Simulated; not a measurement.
Set up this calculation, as the native input.

```
Task                : single point
Functional          : PBE
Potentials or basis : built-in PAW
Cutoff              : 420 eV (not typed: the program's choice for these potentials)
k mesh              : 7 × 7 × 7
Occupations         : fermi-dirac, width 0.05 eV
Spin                : no spin polarisation
```

The system is LaReN3.

```xyz
5
Lattice="3.9549 0.0000 0.0000 0.0000 3.9549 0.0000 0.0000 0.0000 3.9549" Properties=species:S:1:pos:R:3 pbc="T T T"
Re    1.9786    1.9697    1.9715
La   -0.0572   -0.0747    0.0170
N     1.9449    1.9621   -0.0373
N     1.9663   -0.0105    1.9523
N    -0.0368    2.0160    1.9627
```

The cell comes from a database or a generator and needn't be the stable form of this composition.

The cell isn't the ideal one: atoms moved at random, drawn with an rms of 0.05 Å.

The input as run:

input.yaml

```yaml
crystal:
  lattice:
    - [3.95489279, 0.0, 0.0]
    - [0.0, 3.95489279, 0.0]
    - [0.0, 0.0, 3.95489279]
  atoms:
    - { symbol: Re, position: [0.500304, 0.498033, 0.498484] }
    - { symbol: La, position: [-0.014466, -0.018892, 0.004304] }
    - { symbol: "N", position: [0.491769, 0.496114, -0.009435] }
    - { symbol: "N", position: [0.497176, -0.002646, 0.493639] }
    - { symbol: "N", position: [-0.009293, 0.509737, 0.496283] }
hamiltonian:
  xc: pbe
  pseudopotentials: { kind: paw }
kpoints:
  mp_grid: { grid: [7, 7, 7] }
scf:
  occupations: { method: fermi_dirac, width: 0.05 }
output:
  forces: true
  stress: true
  eigenvalues: true
```

Potentials or basis: built-in PAW.

The run is started by

```sh
$ dft run input.yaml --threads 2 --pin off --max-ram 5120MiB --backend cpu --events-out ev --progress --plain --runs-dir out
```

It gave:

```yaml
Pressure: 1.2 GPa
Largest_force: 0.614 eV/Å
Band_gap_on_the_k_mesh: none (metal or under the smearing width)
```

Caveat: the pressure holds a Pulay correction of +0.5 GPa for the finite cutoff.

Run time: 18 s on 2 threads of Arm Neoverse V1, with other jobs on the host, peak memory 0.55 GiB.
